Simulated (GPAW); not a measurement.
The system is HfB.

```
Hf B
1.0
     0.00000    2.31000    2.31000
     2.31000    0.00000    2.31000
     2.31000    2.31000    0.00000
Hf B
1 1
Direct
  0.50000 0.50000 0.50000
  0.00000 0.00000 0.00000
```

```yaml
Program: GPAW 26.7.0
Task: relaxation of cell and atoms
Functional: LDA
Potentials_or_basis: the program's PAW data sets (release 1.2.1) made for this functional
Cutoff: 800 eV
Basis: pw
k_mesh: 10 × 10 × 10
Occupations: fermi-dirac, width 0.05 eV
Spin: no spin polarisation
```

At the start: pressure 19.8 GPa; volume 12.33 Å³/atom.

Question: Where does the relaxation end?

Answer: Over 4 steps the energy falls by 65.0 meV/atom and the volume is 13.45 Å³/atom (+9.1 %); space group Fm-3m (No. 225, to 0.05 Å).

Step by step:
```
step  energy change (eV)  largest force (eV/Å)  pressure (GPa)  volume (Å³)
   1              0.0000                0.0000           19.78        24.65
   2             -0.0796                0.0000           11.66        25.47
   3             -0.1297                0.0000            0.82        26.80
   4             -0.1300                0.0000            0.04        26.91
```

Final structure:
```xyz
2
Lattice="0.0000 2.3784 2.3784 2.3784 0.0000 2.3784 2.3784 2.3784 0.0000" Properties=species:S:1:pos:R:3 pbc="T T T"
Hf    2.3784    2.3784    2.3784
B     0.0000    0.0000    0.0000
```

Caveat: the real-space grid changes only in steps as the cell moves.

Timing: the LDA cell relaxation behind this (2 atoms in its input) took 91 s of wall time on one thread of Arm Neoverse V1. The host was shared with other jobs.
